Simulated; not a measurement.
# WS2: rattled cells, part 2 of 2

The task, for WS2: compute energies and forces of randomly disturbed cells.

DFT LDA, scalar-relativistic, plane waves, PAW. Earlier steps stand in the parts before.

### Step 8. Variant: mp_grid.grid [15, 15, 5], hubbard.sites [{species: W, l: d, u_eff: 8.0}], hubbard.double_counting fll, preconditioner local_kerker

The COD entry's cell or inner coordinates are ideal or old and differ from later refinements, so a difference from it is no clean test against experiment.

The input, input.yaml:

```yaml
crystal:
  lattice:
    - [3.1761937006, 0.0699769457, -0.1464899493]
    - [-1.5274950377, 2.8899887143, -0.0439455267]
    - [-0.5758253339, -0.5319180405, 12.5109684398]
  atoms:
    - { symbol: W, position: [0.3396555159, 0.6686932447, 0.2498710844] }
    - { symbol: W, position: [0.6541540321, 0.3301537182, 0.7466449325] }
    - { symbol: S, position: [0.3228640972, 0.6566756276, 0.6209587599] }
    - { symbol: S, position: [0.676613847, 0.3345513099, 0.1198908564] }
    - { symbol: S, position: [0.3289544068, 0.6763716184, 0.879725546] }
    - { symbol: S, position: [0.677758101, 0.3335544813, 0.3829088209] }
basis:
  ecutwfc: 420
kpoints:
  mp_grid: { grid: [15, 15, 5] }
hamiltonian:
  xc: lda
  hubbard: { sites: [{ species: W, l: d, u_eff: 8.0 }], double_counting: fll }
scf:
  occupations: { method: gaussian, width: 0.05 }
  mixing: { preconditioner: local_kerker }
output:
  forces: true
  eigenvalues: true
  stress: true
```

The run is started by

```bash
> dft run input.yaml --threads 2 --pin off --max-ram 5120MiB --backend cpu --events-out ev --progress --plain --runs-dir out
```

Log:

```text
Warning: RAYON_NUM_THREADS=2 ignored (pool sized by the plan → 2); use --threads N
W: projections on atomic orbitals take those of the free atom [Kr 4d10 4f14] 5s2 5p6 5d4 6s2, of charge +0.00 (hamiltonian.pseudopotentials.projection_atoms); the dataset's partial waves leave at most 6.5e-5 of an orbital's norm unspanned inside its sphere
S: projections on atomic orbitals take those of the free atom [Ne] 3s2 3p4, of charge +0.00 (hamiltonian.pseudopotentials.projection_atoms); the dataset's partial waves leave at most 1.6e-7 of an orbital's norm unspanned inside its sphere
Engine: dft, aarch64-unknown-linux-gnu
Pseudopotentials: kind: paw
Pseudopotential: W, paw, valence charge 14, recommended cutoff 420 eV (normal), W.paw
Pseudopotential: S, paw, valence charge 6, recommended cutoff 420 eV (normal), S.paw
Functional definition: SPW92
  exchange = slater_x
  correlation = pw_c
Crystal: 6 atoms, lattice volume = 115.742 Å³
Basis set: ecut = 420 eV, 2275 PW (Γ)
Bands: 32, of which v1, the nominal top of the filled ones, is band 26 counted from 1 (25 counted from 0)
Symmetry: 1 space group operations
Space group: P1 (ITA 1), of the structure as read, at distance tolerance 4.9e-5 Å
k-points: 563 of 1125 (time reversal used)
Non-local potential: W, projectors of the file, l = 0: 3, l = 1: 2, l = 2: 2, l = 3: 1
Non-local potential: S, projectors of the file, l = 0: 2, l = 1: 2, l = 2: 2
PAW form: soft (Blöchl's): semilocal exchange-correlation on the pseudo side does not see the compensation charge
PAW frozen core: W, regenerated for the run's functional, and the local potential with it (the file was generated under x = pbe(κ = 0.804, μ = 0.2195149727645171), c = pbe(β = 0.06672455060314922))
PAW frozen core: S, regenerated for the run's functional, and the local potential with it (the file was generated under x = pbe(κ = 0.804, μ = 0.2195149727645171), c = pbe(β = 0.06672455060314922))
PAW one-centre angular grid: W, 590 points (default); XC on 64 Gauss nodes
PAW one-centre angular grid: S, 110 points (default); XC on 64 Gauss nodes
Initial density: superposition of atomic densities (chi_scale 0.1, normalization cell, long waves of neutral atoms under a Hubbard term (reshape's long-wave potential 0.03 eV rms, cloud 2.67 Å wide))
Initial wavefunctions: pseudopotential atomic-orbital guess
Functional: x = slater, c = lda
SCF iter   1: F=—  HF=-23722.254980 eV  |F-HF|=—  |Δ(HF+E_count)|=         —  Δρ=4.74e-2  dr2=2.98e0  ethr=3.10e-3  ⟨swp⟩=6.1  Hψ=82359  notcnv=0
SCF iter   2: F=—  HF=-23721.880352 eV  |F-HF|=—  |Δ(HF+E_count)|=   3.75e-1  Δρ=2.21e-2  dr2=6.17e-1  ethr=3.10e-3  ⟨swp⟩=2.1  Hψ=32501  notcnv=0  defer=917
SCF iter   3: F=—  HF=-23722.113597 eV  |F-HF|=—  |Δ(HF+E_count)|=   2.33e-1  Δρ=8.71e-3  dr2=8.19e-2  ethr=1.19e-3  ⟨swp⟩=2.1  Hψ=27624  notcnv=0  defer=917
SCF iter   4: F=—  HF=-23722.204294 eV  |F-HF|=—  |Δ(HF+E_count)|=   9.07e-2  Δρ=4.65e-3  dr2=2.81e-2  ethr=1.57e-4  ⟨swp⟩=2.8  Hψ=35429  notcnv=0  defer=969
SCF iter   5: F=—  HF=-23722.245389 eV  |F-HF|=—  |Δ(HF+E_count)|=   4.11e-2  Δρ=3.82e-3  dr2=3.94e-2  ethr=5.41e-5  ⟨swp⟩=2.1  Hψ=28477  notcnv=0  defer=982
SCF iter   6: F=—  HF=-23722.294515 eV  |F-HF|=—  |Δ(HF+E_count)|=   4.91e-2  Δρ=2.79e-3  dr2=1.66e-2  ethr=5.41e-5  ⟨swp⟩=2.1  Hψ=34245  notcnv=0  defer=982
SCF iter   7: F=—  HF=-23722.319806 eV  |F-HF|=—  |Δ(HF+E_count)|=   2.53e-2  Δρ=1.57e-3  dr2=3.31e-3  ethr=3.19e-5  ⟨swp⟩=2.1  Hψ=38120  notcnv=0  defer=971
SCF iter   8: F=—  HF=-23722.326367 eV  |F-HF|=—  |Δ(HF+E_count)|=   6.56e-3  Δρ=1.04e-3  dr2=7.78e-4  ethr=6.37e-6  ⟨swp⟩=2.0  Hψ=33007  notcnv=0  defer=959
SCF iter   9: F=—  HF=-23722.329549 eV  |F-HF|=—  |Δ(HF+E_count)|=   3.18e-3  Δρ=6.67e-4  dr2=2.99e-4  ethr=1.50e-6  ⟨swp⟩=2.1  Hψ=31882  notcnv=0  defer=957
SCF iter  10: F=—  HF=-23722.331943 eV  |F-HF|=—  |Δ(HF+E_count)|=   2.39e-3  Δρ=4.59e-4  dr2=3.47e-4  ethr=5.75e-7  ⟨swp⟩=3.2  Hψ=38348  notcnv=0  defer=957
SCF iter  11: F=—  HF=-23722.332525 eV  |F-HF|=—  |Δ(HF+E_count)|=   5.82e-4  Δρ=1.83e-4  dr2=2.82e-5  ethr=5.75e-7  ⟨swp⟩=2.0  Hψ=32957  notcnv=0  defer=949
SCF iter  12: F=—  HF=-23722.332668 eV  |F-HF|=—  |Δ(HF+E_count)|=   1.43e-4  Δρ=8.70e-5  dr2=4.30e-6  ethr=5.43e-8  ⟨swp⟩=3.0  Hψ=35585  notcnv=0  defer=950
SCF iter  13: F=—  HF=-23722.332680 eV  |F-HF|=—  |Δ(HF+E_count)|=   1.18e-5  Δρ=5.08e-5  dr2=2.43e-6  ethr=8.27e-9  ⟨swp⟩=3.1  Hψ=37716  notcnv=0  defer=948
SCF iter  14: F=—  HF=-23722.332691 eV  |F-HF|=—  |Δ(HF+E_count)|=   1.10e-5  Δρ=2.15e-5  dr2=1.20e-6  ethr=4.67e-9  ⟨swp⟩=3.2  Hψ=37503  notcnv=0  defer=948
SCF iter  15: F=—  HF=-23722.332692 eV  |F-HF|=—  |Δ(HF+E_count)|=   1.68e-6  Δρ=1.71e-5  dr2=1.79e-6  ethr=2.31e-9  ⟨swp⟩=2.0  Hψ=31751  notcnv=0  defer=947
SCF iter  16: F=—  HF=-23722.332693 eV  |F-HF|=—  |Δ(HF+E_count)|=   1.93e-7  Δρ=1.03e-5  dr2=1.82e-7  ethr=2.31e-9  ⟨swp⟩=2.0  Hψ=23784  notcnv=0  defer=947
SCF iter  17: F=-23722.332693 eV  HF=-23722.332693 eV  |F-HF|=2.47e-8  |Δ(HF+E_count)|=   2.42e-7  Δρ=6.54e-6  dr2=3.80e-8  ethr=1.92e-10  ⟨swp⟩=11.1  Hψ=82481  notcnv=0
SCF 1 converged in 17 iterations: F = -23722.332693 eV  dr2 = 3.80e-8
SCF converged after 17 iterations
Free energy (F): -23722.332693 eV
Harris-Foulkes:  -23722.332693 eV  (|F-HF|=2.47e-8)
Internal energy: -23722.332693 eV  (E = F + TS)
E sigma→0 (E₀):  -23722.332693 eV
Fermi energy:    9.641897 eV
--- Per-component energies (eV) ---
  E_band       = -447.901073
  E_kinetic    = 1321.508453
  E_local      = -3469.225770  (includes V_loc(G=0)·N_el)
  E_nonlocal   = 131.143136
  E_hartree    = 1338.886176
  E_xc         = -911.471022
  E_vxc        = -824.163165  (∫ρ·V_xc dr)
  E_hubbard    = 17.627297  (on-site DFT+U / exact-exchange correction)
  E_vhub       = -2.927761  (the Hubbard potential's part of the band-sum identity)
  E_paw        = -18893.872286  (= ΣΔE_a)
  E_vpaw       = -282.005085  (= ΣTr[D̂ρ^β])
  E_aug_tail   = -0.000120  (compensation charges beyond the density's cutoff)
  E_ewald      = -3258.107654
  E_core_change = 1.179096  (= ΣΔE_core)
  E_smearing   = -0.000000  (= −TS)
  E_closure    = -0.000000  (closes the sum)
  Σ components = -23722.332693   (vs F -23722.332693, Δ=0.00e0)
--- Forces (eV/Å), atoms counted from 1 ---
  atom   1  W      0.51624550     0.23830087     0.59901036
  atom   2  W      0.26651274    -0.15208175     1.24635824
  atom   3  S     -0.97951881    -0.25764451     0.88465852
  atom   4  S     -1.03283541    -0.69464659     1.56734958
  atom   5  S      0.77051057     0.42153942    -2.09704242
  atom   6  S      0.45910535     0.44461252    -2.20034319
  max |Σ_I F_I| component: 8.00e-5 eV/Å
--- Stress (GPa, compression-positive) ---
       -3.536321      -1.922740       8.189365
       -1.922740     -11.342609       5.340261
        8.189359       5.340260     -16.429920
  P = ⅓ Tr σ = -10.4363 GPa (-104.363 kbar)
--- Band table (eV; the first three rows and the last of 563) ---
  k-point 0: bands = ["-64.8095", "-64.7890", "-29.2322", "-29.2223", "-28.9962", "-28.9893", "-28.5310", "-28.5258", "-4.7082", "-4.4167", "-3.3700", "-2.9069", "2.2195", "2.9874", "6.3116", "6.8623", "7.1063", "7.3848", "7.4798", "7.6586", "8.4400", "8.5057", "8.5387", "8.7543", "8.9590", "9.1970", "11.8934", "12.0162", "12.1382", "12.2140", "12.6279", "12.7483"]
  k-point 1: bands = ["-64.8095", "-64.7890", "-29.2322", "-29.2223", "-28.9962", "-28.9893", "-28.5310", "-28.5259", "-4.6915", "-4.4460", "-3.3200", "-2.9477", "2.2850", "2.9046", "6.3986", "6.8520", "7.0816", "7.3577", "7.4861", "7.6525", "8.4405", "8.5007", "8.5321", "8.7495", "8.9636", "9.1939", "11.9118", "12.0228", "12.1329", "12.1974", "12.6351", "12.7414"]
  k-point 2: bands = ["-64.8095", "-64.7890", "-29.2322", "-29.2223", "-28.9962", "-28.9893", "-28.5310", "-28.5259", "-4.6535", "-4.5033", "-3.1982", "-3.0559", "2.4588", "2.7042", "6.5993", "6.7912", "7.0207", "7.3196", "7.4929", "7.6433", "8.4408", "8.4941", "8.5206", "8.7430", "8.9706", "9.1889", "11.9514", "12.0293", "12.1147", "12.1747", "12.6487", "12.7277"]
  k-point 562: bands = ["-64.7895", "-64.7690", "-29.3725", "-29.3570", "-29.1445", "-29.1435", "-28.4894", "-28.4838", "-2.8308", "-2.6647", "-2.3753", "-2.2414", "3.5730", "3.7768", "4.7757", "4.8998", "5.1200", "5.3815", "6.4586", "6.7615", "7.2103", "7.5254", "7.8092", "8.1099", "8.6175", "8.7695", "11.2384", "11.6135", "12.4760", "12.5608", "13.0400", "13.6979"]
Occupation matrices written to <dir>
```

It took 3.3 min on 2 threads of Arm Neoverse V1, shared host; peak memory 2.5 GiB.

```
    run     ending                                        energy change  pressure (GPa)  gap (eV)  force (eV/Å)  cycles     time
 step 7  converged                                                    0           -15.4      0.78          2.34       8     46 s
variant  converged  +3.24 eV/atom (U changed: no physical gain or loss)           -10.4      0.57          2.29      17  3.3 min
```

Changing the k-point mesh, Hubbard U and mixing moves the energy by +3.24 eV/atom, and the pressure goes from -15.4 to -10.4 GPa, the gap on the mesh goes from 0.78 to 0.57 eV and the largest force goes from 2.34 to 2.29 eV/Å. The U term adds an energy of its own, so the shift says nothing about which run is better. A gap read on a mesh depends on which points the mesh holds, and a coarse mesh shifts the density too. Cost: 17 SCF cycles against 8, 3.3 min against 46 s.

### Step 9. rms move = 0.239 Å

The input, input.yaml:

```yaml
crystal:
  lattice:
    - [3.1747714174, 0.0381581859, -0.0427850385]
    - [-1.5543397504, 2.8137939922, 0.0330671883]
    - [-0.1681802008, 0.0529903618, 12.3119940739]
  atoms:
    - { symbol: W, position: [0.3036892596, 0.6886465562, 0.2404273716] }
    - { symbol: W, position: [0.6071138083, 0.2994092503, 0.7689350671] }
    - { symbol: S, position: [0.3437693257, 0.670800117, 0.626907924] }
    - { symbol: S, position: [0.6867919235, 0.4047526483, 0.1057528736] }
    - { symbol: S, position: [0.3620251962, 0.6402860852, 0.8623447657] }
    - { symbol: S, position: [0.6966104867, 0.2961053431, 0.395631998] }
basis:
  ecutwfc: 420
kpoints:
  mp_grid: { grid: [12, 12, 4] }
hamiltonian:
  xc: lda
scf:
  occupations: { method: gaussian, width: 0.05 }
output:
  forces: true
  stress: true
  eigenvalues: true
```

The run is started by

```bash
> dft run input.yaml --threads 2 --pin off --max-ram 5120MiB --backend cpu --events-out ev --progress --plain --runs-dir out
```

Log, cut to the lines that bear on the results:

```text
Warning: RAYON_NUM_THREADS=2 ignored (pool sized by the plan → 2); use --threads N
[...]
Pseudopotentials: kind: paw
Pseudopotential: W, paw, valence charge 14, recommended cutoff 420 eV (normal), W.paw
Pseudopotential: S, paw, valence charge 6, recommended cutoff 420 eV (normal), S.paw
Functional definition: SPW92
[...]
Crystal: 6 atoms, lattice volume = 110.693 Å³
Basis set: ecut = 420 eV, 2201 PW (Γ)
Bands: 32, of which v1, the nominal top of the filled ones, is band 26 counted from 1 (25 counted from 0)
Symmetry: 1 space group operations
Space group: P1 (ITA 1), of the structure as read, at distance tolerance 4.8e-5 Å
k-points: 292 of 576 (time reversal used)
[...]
SCF iter   1: F=—  HF=-23739.277653 eV  |F-HF|=—  |Δ(HF+E_count)|=         —  Δρ=1.21e-2  dr2=7.97e-1  ethr=1.77e-3  ⟨swp⟩=6.2  Hψ=43146  notcnv=0
[...]
SCF iter  11: F=-23739.212736 eV  HF=-23739.212736 eV  |F-HF|=4.95e-8  |Δ(HF+E_count)|=   8.70e-8  Δρ=2.68e-6  dr2=5.87e-8  ethr=1.92e-10  ⟨swp⟩=8.6  Hψ=42230  notcnv=0
[...]
SCF converged after 11 iterations
Free energy (F): -23739.212736 eV
[...]
E sigma→0 (E₀):  -23739.211951 eV
Entropy (-TS):   -0.001569 eV (-0.261 meV/atom)
Fermi energy:    11.196006 eV
[...]
--- Forces (eV/Å), atoms counted from 1 ---
  atom   1  W      1.85866936     0.09895657     1.93356857
  atom   2  W      7.02189693    -0.55273181    -9.91368315
  atom   3  S     -1.11129305    -0.63859048     1.38262922
  atom   4  S     -0.97253087    -0.71879191     2.13183413
  atom   5  S     -5.91986591     1.20172779     8.48213125
  atom   6  S     -0.87686078     0.60942675    -4.01650587
[...]
--- Stress (GPa, compression-positive) ---
        0.600196      -9.107116      -6.757375
       -9.107117      -3.104433       6.999770
       -6.757375       6.999770      -6.152073
  P = ⅓ Tr σ = -2.8854 GPa (-28.854 kbar)
--- Band table (eV; the first three rows and the last of 292) ---
[...]
```

It took 56 s on 2 threads of Arm Neoverse V1, shared host; peak memory 0.9 GiB.

### Step 10. The scan collected

Collected from the runs (energy zero: the undisturbed cell):

```
rms move (Å)  ΔE (meV/atom)  largest force (eV/Å)  shortest distance (Å)  pressure (GPa)  gap on the mesh (eV)
       0.000            0.0                  1.48                   2.45           -11.5                  0.92
       0.040          217.0                  2.34                   2.34           -15.4                  0.78
       0.161          325.9                  4.14                   2.25           -14.7                  0.30
       0.174          317.0                 10.78                   2.04            -2.7                  0.13
       0.239          641.6                 12.16                   2.01            -2.9                  0.00
       0.327         1184.8                  4.34                   2.53           -29.0                  0.00
```

Where the gap reads zero, the mesh chosen for the insulator is on the coarse side.

### Step 11. What came out

What follows sums up all 2 parts.

| quantity | value |
| --- | --- |
| costliest cell | 1184.8 meV/atom at an rms move of 0.327 Å |
| step 8, run with mp_grid.grid [15, 15, 5], hubbard.sites [{species: W, l: d, u_eff: 8.0}], hubbard.double_counting fll, preconditioner local_kerker (against step 7) | +3.24 eV/atom; the pressure goes from -15.4 to -10.4 GPa; the gap on the mesh goes from 0.78 to 0.57 eV |

In words: The cost runs from 217.0 to 1184.8 meV/atom. Energy over the square of the rms move lies between 10.5 and 135.6 eV/Å² per atom; a harmonic solid under isotropic random moves would keep it roughly constant, while strain and close contacts change it. The gap on the mesh, 0.92 eV at the start, reads zero at rms move = 0.239. These runs have no spin-orbit coupling; with W it would split and shift bands. Layers here are held mostly by dispersion, which this level lacks, so their spacing and the stiffness across them are unreliable there.
